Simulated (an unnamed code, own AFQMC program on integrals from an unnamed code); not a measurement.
# GeNH (singlet): quantum Monte Carlo beside coupled cluster at scale of all distances = 1.498, cc-pVDZ

Aim: compute GeNH (singlet) with auxiliary-field quantum Monte Carlo on the same integrals as coupled cluster, and set the energies side by side.

Method: cc-pVDZ, frozen cores; program: unnamed code, Gaussian basis, and an in-house AFQMC program on its integrals; all values are calculated.

To be run: PBE (unrestricted); r2SCAN (unrestricted); PBE0 (unrestricted); B3LYP (unrestricted); wB97M-V (unrestricted); B2PLYP (unrestricted); CCSD(T) on RHF; CCSDT(Q) on RHF; Phaseless AFQMC, CISD trial on RHF; Phaseless AFQMC, single-determinant trial on RHF; Free-projection AFQMC, CISD trial on RHF; UHF; CCSD(T) on UHF; CCSDT(Q) on UHF; Phaseless AFQMC, CISD trial on UHF; Free-projection AFQMC, CISD trial on UHF.

21 further runs of the same task are left out: 1 for a known fault of the program, 20 that didn't finish.

## Step 1: The system

The geometry derives from a PBE0/def2-TZVP stationary point (not a proven minimum). All distances are scaled together. No spin-orbit coupling is included. The filled d shell of Ge may be among the frozen orbitals whatever the setting's name suggests; the logs give the count.

3 atoms, charge 0, spin multiplicity 1.

Atoms are counted from 1 here; the program's logs count them from 0.

No contacts short enough for the rule that draws bonds.

## Step 2: PBE (unrestricted)

in.yaml reads:

```yaml
crystal:
  periodic: [false, false, false]
  atoms:
    - {symbol: Ge, position_ang: [0.000000, 0.000000, 0.054151]}
    - {symbol: N, position_ang: [0.000000, 0.000000, -2.384847]}
    - {symbol: H, position_ang: [0.000000, 0.000000, 2.330696]}
basis:
  gaussian: {orbitals: cc-pVDZ}
magnetization: {spin_polarized: true, initial_magnetization: 0}
hamiltonian: {xc: {name: PBE}}
output: {orbitals: {seedname: orbitals}}
```

The run is started by

```
$ dft run in.yaml --threads 1 --pin off --events-out ev --progress --plain --max-ram 1382MiB
```

Log:

```text
Functional definition: PBE
  name "PBE"
  cite "Perdew, Burke & Ernzerhof, Phys. Rev. Lett. 77, 3865 (1996) doi:10.1103/PhysRevLett.77.3865"
  parent pbe
  parameter kappa = 0.804
  parameter beta = 0.06672455060314922
  exchange = pbe_x(kappa = kappa, mu = beta*pi^2/3)
  correlation = pbe_c(beta = beta)
507 factors; integrals over basis functions are off by at most 1.4e-3 eV
mean field evaluation 1: about -57973.4149 eV, gradient 7.0e1 eV
mean field evaluation 2: about -57736.8984 eV, gradient 9.2e1 eV
mean field evaluation 4: about -57904.8076 eV, gradient 1.1e2 eV
mean field evaluation 8: about -58004.8718 eV, gradient 5.0e-1 eV
mean field evaluation 16: about -58004.9835 eV, gradient 7.8e-1 eV
mean field evaluation 32: about -58005.5558 eV, gradient 4.1e-2 eV
mean field evaluation 64: about -58005.3647 eV, gradient 2.7e0 eV
mean field evaluation 96: about -58002.1354 eV, gradient 1.3e1 eV
mean field evaluation 128: about -58002.9166 eV, gradient 7.4e-1 eV
mean field evaluation 160: about -58005.3754 eV, gradient 3.6e-3 eV
mean field evaluation 192: about -58005.3136 eV, gradient 3.9e-1 eV
mean field evaluation 224: about -58005.5225 eV, gradient 3.2e-1 eV
mean field evaluation 256: about -58004.7201 eV, gradient 6.3e-1 eV
mean field -58005.55591698 eV, -2131.6648623710 hartree, gradient 1.9e-6 eV, S^2 1.627824; 21 other end points of the search recorded, 0 dependent functions left out
reference -58005.55594568 eV, -2131.6648634259 hartree; 20, 20 occupied and 26, 26 virtual orbitals, 507 factors
Total energy: -58005.55594568 eV, -2131.6648634259 hartree
```

Wall time 17 s (1 thread of Arm Neoverse V1, shared host).

From the report: ⟨S²⟩ of the determinant 1.628 (pure singlet: 0.00). The determinant is far from a pure spin state, so its energy mixes those of several spin states (harmless only where they are near-degenerate, as at dissociation).

## Step 3: r2SCAN (unrestricted)

in.yaml, as its differences from that of step 2:

```diff
@@ -9,3 +9,2 @@
 magnetization: {spin_polarized: true, initial_magnetization: 0}
-hamiltonian: {xc: {name: PBE}}
-output: {orbitals: {seedname: orbitals}}
+hamiltonian: {xc: {name: r2SCAN}}
```

Same command.

Log, cut to the lines that bear on the results:

```text
Functional definition: r2SCAN
  name "r2SCAN"
  cite "Furness, Kaplan, Ning, Perdew & Sun, J. Phys. Chem. Lett. 11, 8208 (2020) doi:10.1021/acs.jpclett.0c02405"
  cite "Furness, Kaplan, Ning, Perdew & Sun, J. Phys. Chem. Lett. 11, 9248 (2020) doi:10.1021/acs.jpclett.0c03077"
  parent r2scan
[...]
507 factors; integrals over basis functions are off by at most 1.4e-3 eV
[...]
mean field -58014.61850971 eV, -2131.9979065110 hartree, gradient 2.5e-6 eV, S^2 2.305515; 16 other end points of the search recorded, 0 dependent functions left out
reference -58014.61851891 eV, -2131.9979068493 hartree; 20, 20 occupied and 26, 26 virtual orbitals, 507 factors
Total energy: -58014.61851891 eV, -2131.9979068493 hartree
```

It took 34 s on 1 thread of Arm Neoverse V1, shared host.

From the report: ⟨S²⟩ of the determinant 2.306 (pure singlet: 0.00). The determinant is far from a pure spin state, so its energy mixes those of several spin states (harmless only where they are near-degenerate, as at dissociation).

## Step 4: PBE0 (unrestricted)

in.yaml, as its differences from that of step 3:

```diff
@@ -9,2 +9,3 @@
 magnetization: {spin_polarized: true, initial_magnetization: 0}
-hamiltonian: {xc: {name: r2SCAN}}
+hamiltonian: {xc: {name: PBE0}}
+output: {orbitals: {seedname: orbitals}}
```

Same command.

Log, cut to the lines that bear on the results:

```text
Functional definition: PBE0
  name "PBE0"
  cite "Adamo & Barone, J. Chem. Phys. 110, 6158 (1999) doi:10.1063/1.478522"
  cite "Perdew, Burke & Ernzerhof, Phys. Rev. Lett. 77, 3865 (1996) doi:10.1103/PhysRevLett.77.3865"
  parent pbe
[...]
507 factors; integrals over basis functions are off by at most 1.4e-3 eV
[...]
mean field -58006.73314709 eV, -2131.7081247798 hartree, gradient 1.8e-5 eV, S^2 1.883143; 13 other end points of the search recorded, 0 dependent functions left out
reference -58006.73316892 eV, -2131.7081255817 hartree; 20, 20 occupied and 26, 26 virtual orbitals, 507 factors
Total energy: -58006.73316892 eV, -2131.7081255817 hartree
```

Run time: 11 s. Hardware: 1 thread of Arm Neoverse V1, shared host.

From the report: ⟨S²⟩ of the determinant 1.883 (pure singlet: 0.00). The determinant is far from a pure spin state, so its energy mixes those of several spin states (harmless only where they are near-degenerate, as at dissociation).

## Step 5: B3LYP (unrestricted)

in.yaml, as its differences from that of step 4:

```diff
@@ -9,3 +9,2 @@
 magnetization: {spin_polarized: true, initial_magnetization: 0}
-hamiltonian: {xc: {name: PBE0}}
-output: {orbitals: {seedname: orbitals}}
+hamiltonian: {xc: {name: B3LYP}}
```

The command is unchanged.

Log, cut to the lines that bear on the results:

```text
Functional definition: B3LYP
  name "B3LYP"
  cite "Stephens, Devlin, Chabalowski & Frisch, J. Phys. Chem. 98, 11623 (1994) doi:10.1021/j100096a001"
  cite "Becke, Phys. Rev. A 38, 3098 (1988) doi:10.1103/PhysRevA.38.3098"
  cite "Lee, Yang & Parr, Phys. Rev. B 37, 785 (1988) doi:10.1103/PhysRevB.37.785"
  cite "Vosko, Wilk & Nusair, Can. J. Phys. 58, 1200 (1980) doi:10.1139/p80-159"
[...]
507 factors; integrals over basis functions are off by at most 1.4e-3 eV
[...]
mean field -58017.09592553 eV, -2132.0889498631 hartree, gradient 1.6e-5 eV, S^2 1.814726; 17 other end points of the search recorded, 0 dependent functions left out
reference -58017.09611914 eV, -2132.0889569783 hartree; 20, 20 occupied and 26, 26 virtual orbitals, 507 factors
Total energy: -58017.09611914 eV, -2132.0889569783 hartree
```

Wall time 16 s (1 thread of Arm Neoverse V1, shared host).

From the report: ⟨S²⟩ of the determinant 1.815 (pure singlet: 0.00). The determinant is far from a pure spin state, so its energy mixes those of several spin states (harmless only where they are near-degenerate, as at dissociation).

## Step 6: wB97M-V (unrestricted)

in.yaml, as its differences from that of step 5:

```diff
@@ -9,2 +9,3 @@
 magnetization: {spin_polarized: true, initial_magnetization: 0}
-hamiltonian: {xc: {name: B3LYP}}
+hamiltonian: {xc: {name: wB97M-V}}
+output: {orbitals: {seedname: orbitals}}
```

Same command.

Log, cut to the lines that bear on the results:

```text
Functional definition: wB97M-V
  name "wB97M-V"
  cite "Mardirossian & Head-Gordon, J. Chem. Phys. 144, 214110 (2016) doi:10.1063/1.4952647"
  cite "Becke, J. Chem. Phys. 107, 8554 (1997) doi:10.1063/1.475007"
  cite "Vydrov & Van Voorhis, J. Chem. Phys. 133, 244103 (2010) doi:10.1063/1.3521275"
  # Of w^i u^j: cxij and so on, Table III.
[...]
  gx(w, u) = 1 - cx + cx01*u + cx10*w
  gss(w, u) = css00 + css04*u^4 + css10*w + css20*w^2 + css43*w^4*u^3
  gos(w, u) = cos00 + cos10*w + (cos20 + cos21*u)*w^2 + (cos60 + cos61*u)*w^6
[...]
      + integral(e_c_pw_mod_opposite_spin*gos(b97_w_opposite, b97_u_opposite)) + vv10(b, c)
507 factors; integrals over basis functions are off by at most 1.4e-3 eV
132 factors; integrals over basis functions are off by at most 1.3e-5 eV
[...]
mean field -58011.62376217 eV, -2131.8878515688 hartree, gradient 8.3e-6 eV, S^2 2.521980; 7 other end points of the search recorded, 0 dependent functions left out
reference -58011.62378967 eV, -2131.8878525795 hartree; 20, 20 occupied and 26, 26 virtual orbitals, 507 factors
Total energy: -58011.62378967 eV, -2131.8878525795 hartree
```

Run time: 38 s. Hardware: 1 thread of Arm Neoverse V1, shared host.

From the report: ⟨S²⟩ of the determinant 2.522 (pure singlet: 0.00). The determinant is far from a pure spin state, so its energy mixes those of several spin states (harmless only where they are near-degenerate, as at dissociation).

## Step 7: B2PLYP (unrestricted)

in.yaml, as its differences from that of step 6:

```diff
@@ -9,3 +9,3 @@
 magnetization: {spin_polarized: true, initial_magnetization: 0}
-hamiltonian: {xc: {name: wB97M-V}}
-output: {orbitals: {seedname: orbitals}}
+hamiltonian: {xc: {name: B2PLYP}}
+correlation: {electrons: outside_noble_gas}
```

The command is unchanged.

Log, cut to the lines that bear on the results:

```text
Functional definition: B2PLYP
  name "B2PLYP"
  cite "Grimme, J. Chem. Phys. 124, 034108 (2006) doi:10.1063/1.2148954"
  cite "Becke, Phys. Rev. A 38, 3098 (1988) doi:10.1103/PhysRevA.38.3098"
  cite "Lee, Yang & Parr, Phys. Rev. B 37, 785 (1988) doi:10.1103/PhysRevB.37.785"
[...]
507 factors; integrals over basis functions are off by at most 1.4e-3 eV
[...]
mean field -58001.42099999 eV, -2131.5129069743 hartree, gradient 1.2e-6 eV, S^2 2.697830; 7 other end points of the search recorded, 0 dependent functions left out
15 core orbitals not correlated: weight in the atoms' cores, before any rotation towards them, 1.000 or more for the frozen orbitals, at most 0.000 for the correlated occupied ones
reference -58001.42112213 eV, -2131.5129114630 hartree; 5, 5 occupied and 26, 26 virtual orbitals, 507 factors
second order -4.60595801 eV of doubles, -0.00000000 eV of singles
Total energy: -58002.66473079 eV, -2131.5586132384 hartree
```

Wall time 9.5 s (1 thread of Arm Neoverse V1, shared host).

From the report: ⟨S²⟩ of the determinant 2.698 (pure singlet: 0.00). The determinant is far from a pure spin state, so its energy mixes those of several spin states (harmless only where they are near-degenerate, as at dissociation).

## Step 8: CCSD(T) on RHF

in.yaml, as its differences from that of step 7:

```diff
@@ -8,4 +8,3 @@
   gaussian: {orbitals: cc-pVDZ}
-magnetization: {spin_polarized: true, initial_magnetization: 0}
-hamiltonian: {xc: {name: B2PLYP}}
-correlation: {electrons: outside_noble_gas}
+magnetization: {spin_polarized: false}
+correlation: {method: ccsd_t, electrons: outside_noble_gas, hamiltonian_folder: ham}
```

Launched as before.

Log, cut to the lines that bear on the results:

```text
Functional definition: HF
  name "HF"
  cite "Fock, Z. Phys. 61, 126 (1930) doi:10.1007/BF01340294"
  parent pbe
[...]
507 factors; integrals over basis functions are off by at most 1.4e-3 eV
[...]
mean field -57959.89747503 eV, -2129.9869455780 hartree, gradient 2.7e-6 eV, S^2 0.000000; 17 other end points of the search recorded, 0 dependent functions left out; unrestricted orbitals would lower it
[...]
determinant -57959.89747503 eV, -2129.9869455780 hartree, with singles and doubles -57967.72001438 eV, -2130.2744185965 hartree
determinant -57959.79144175 eV, -2129.9830489265 hartree, with singles and doubles -57968.18504249 eV, -2130.2915080643 hartree
determinant -57959.74656513 eV, -2129.9813997411 hartree, with singles and doubles -57966.67418364 eV, -2130.2359850259 hartree
determinant -57956.42250833 eV, -2129.8592429069 hartree, with singles and doubles -57964.26184676 eV, -2130.1473332806 hartree
determinant -57959.89747503 eV, -2129.9869455780 hartree, with singles and doubles -57968.49099451 eV, -2130.3027515937 hartree
determinant -57959.79144175 eV, -2129.9830489265 hartree, with singles and doubles -57968.40599648 eV, -2130.2996279739 hartree
[...]
unrestricted determinant -57965.33147303 eV, -2130.1866413209 hartree, S^2 2.9266
15 core orbitals not correlated: weight in the atoms' cores, before any rotation towards them, 1.000 or more for the frozen orbitals, at most 0.000 for the correlated occupied ones
reference -57959.79144175 eV, -2129.9830489265 hartree; 5, 5 occupied and 26, 26 virtual orbitals, 507 factors
second order -6.84059870 eV of doubles, -0.00000000 eV of singles
cycle   1  -8.61455214 eV  change    2.6e-6 eV  update   2.7e-5
[...]
cycle   3  -8.61454870 eV  change    2.4e-6 eV  update   3.4e-6
perturbative correction -1.87136436 eV, -0.0687713718 hartree
WARN: the results are in doubt because among natural orbitals full CI differs from the method by +0.246 eV
Total energy: -57970.27735480 eV, -2130.3683991238 hartree
In doubt: among natural orbitals full CI differs from the method by +0.246 eV
```

Run time: 11 s. Hardware: 1 thread of Arm Neoverse V1, shared host.

From the report: correlation -10.4859 eV; T1 0.182; largest double amplitude 0.28. The program marks this result as in doubt; its last lines say why.

This run also writes the integrals to the folder ham.

## Step 9: CCSDT(Q) on RHF

in.yaml, as its differences from that of step 8:

```diff
@@ -9,2 +9,2 @@
 magnetization: {spin_polarized: false}
-correlation: {method: ccsd_t, electrons: outside_noble_gas, hamiltonian_folder: ham}
+correlation: {method: ccsdt_q, electrons: outside_noble_gas}
```

Launched as before.

Log, cut to the lines that bear on the results:

```text
Functional definition: HF
  name "HF"
  cite "Fock, Z. Phys. 61, 126 (1930) doi:10.1007/BF01340294"
  parent pbe
[...]
859 factors; integrals over basis functions are off by at most 2.5e-7 eV
[...]
mean field -57959.89754390 eV, -2129.9869481087 hartree, gradient 1.8e-6 eV, S^2 0.000000; 16 other end points of the search recorded, 0 dependent functions left out; unrestricted orbitals would lower it
[...]
determinant -57959.89754390 eV, -2129.9869481087 hartree, with singles and doubles -57967.72017473 eV, -2130.2744244892 hartree
determinant -57959.79154241 eV, -2129.9830526257 hartree, with singles and doubles -57968.18514273 eV, -2130.2915117482 hartree
determinant -57959.74659998 eV, -2129.9814010220 hartree, with singles and doubles -57966.67423719 eV, -2130.2359869936 hartree
determinant -57956.42258844 eV, -2129.8592458510 hartree, with singles and doubles -57964.26194301 eV, -2130.1473368178 hartree
determinant -57959.89754390 eV, -2129.9869481087 hartree, with singles and doubles -57968.49107822 eV, -2130.3027546701 hartree
determinant -57959.79154241 eV, -2129.9830526257 hartree, with singles and doubles -57968.40608723 eV, -2130.2996313088 hartree
[...]
unrestricted determinant -57965.33154372 eV, -2130.1866439189 hartree, S^2 2.9266
15 core orbitals not correlated: weight in the atoms' cores, before any rotation towards them, 1.000 or more for the frozen orbitals, at most 0.000 for the correlated occupied ones
reference -57959.79154241 eV, -2129.9830526257 hartree; 5, 5 occupied and 26, 26 virtual orbitals, 859 factors
second order -6.84064434 eV of doubles, -0.00000000 eV of singles
cycle   1  -6.43754924 eV  change    4.0e-1 eV  update   4.5e-1
[...]
cycle  38  -10.08929524 eV  change   -1.9e-7 eV  update   2.7e-7
perturbative correction -1.84848045 eV, -0.0679304037 hartree
WARN: the results are in doubt because among natural orbitals full CI differs from the method by +0.974 eV
Total energy: -57971.72931810 eV, -2130.4217577909 hartree
In doubt: among natural orbitals full CI differs from the method by +0.974 eV
```

Run time: 18 s. Hardware: 1 thread of Arm Neoverse V1, shared host.

From the report: correlation -11.9378 eV; T1 0.233; largest double amplitude 0.46. Mind the lines of doubt at the end of the log.

## Step 10: Phaseless AFQMC, CISD trial on RHF

It reads the integrals that the CCSD(T) run on this determinant wrote.

The run is started by

```
$ afqmc ham --method phaseless --trial cisd --walkers 60 --populations 1 --least-time 40 --time-step 0.005 --steps-per-block 50 --equilibration-blocks 40 --max-blocks 300 --target-error 0.00076 --factor-cut 1e-05 --seed 9471 --release-times 0.24,0.51,0.99,1.62,2.4 --release-step 0.03 --release-every 4 --taylor-order 6
```

Log:

```text
orbitals 31  electrons 5 5  factors 210 of 507
reference energy -2129.98304893 Eh
CCSD correlation -0.31657820 Eh in 19 cycles, weight of the determinant in the CISD state 0.4103
energy of the start -2130.299627 Eh
 block  time / (1/Eh)  mean weight  energy / Eh
     1     0.250  0.9997  -2130.296639
     2     0.500  0.9972  -2130.298620
     3     0.750  1.0001  -2130.302055
     4     1.000  1.0009  -2130.309603
     5     1.250  1.0009  -2130.314836
     6     1.500  0.9991  -2130.319546
     7     1.750  1.0018  -2130.316930
     8     2.000  1.0009  -2130.322544
     9     2.250  0.9997  -2130.332727
    10     2.500  0.9984  -2130.335241
    17     4.250  1.0038  -2130.390607
    25     6.250  0.9992  -2130.308436
    33     8.250  0.9998  -2130.307016
    41    10.250  1.0019  -2130.335122
    49    12.250  0.9999  -2130.337566
    57    14.250  0.9996  -2130.312685
    65    16.250  1.0003  -2130.326420
    73    18.250  0.9998  -2130.342090
    81    20.250  0.9995  -2130.296044
    89    22.250  1.0009  -2130.322809
    97    24.250  0.9992  -2130.305971
   105    26.250  0.9959  -2130.343452
   113    28.250  0.9981  -2130.345158
   121    30.250  0.9976  -2130.330694
   129    32.250  1.0002  -2130.345475
   137    34.250  0.9978  -2130.330914
   145    36.250  1.0004  -2130.344972
   153    38.250  0.9975  -2130.309518
   161    40.250  0.9997  -2130.345621
   169    42.250  0.9992  -2130.305849
   177    44.250  1.0016  -2130.320177
   185    46.250  0.9993  -2130.367365
   193    48.250  1.0006  -2130.287584
   201    50.250  0.9991  -2130.333350
   209    52.250  1.0008  -2130.332658
   217    54.250  1.0035  -2130.350614
   225    56.250  0.9999  -2130.317336
   233    58.250  1.0013  -2130.333763
   241    60.250  0.9996  -2130.334606
   249    62.250  1.0018  -2130.334288
   257    64.250  0.9993  -2130.317523
   265    66.250  1.0034  -2130.319847
   273    68.250  0.9987  -2130.342756
   281    70.250  0.9975  -2130.289611
   289    72.250  0.9991  -2130.302291
   297    74.250  1.0011  -2130.285269
   305    76.250  0.9958  -2130.300825
   313    78.250  1.0001  -2130.307896
   321    80.250  0.9995  -2130.342447
   329    82.250  0.9978  -2130.316036
   337    84.250  0.9979  -2130.352596
blocks merged  error / Eh  count
     1  0.001547  300
     2  0.001924  150
     4  0.002388  75
     8  0.002714  37
    16  0.003249  18
    32  0.003735  9
released: time / (1/Eh)  energy / Eh  error  mean overlap
  0.24  -2130.334977  0.003806  1.0059
  0.51  -2130.332913  0.004071  1.0020
  0.99  -2130.335853  0.005044  0.9816
  1.62  -2130.352258  0.008967  0.9622
  2.40  -2130.361912  0.014530  0.9560
energy -2130.333735 +/- 0.003249 Eh
```

Energy -57969.3341 ± 0.0884 eV. The run doesn't count as converged. Caveats: constraint bias not in the error; error above the target; large difference.

(Continued in part 2 of 2.)
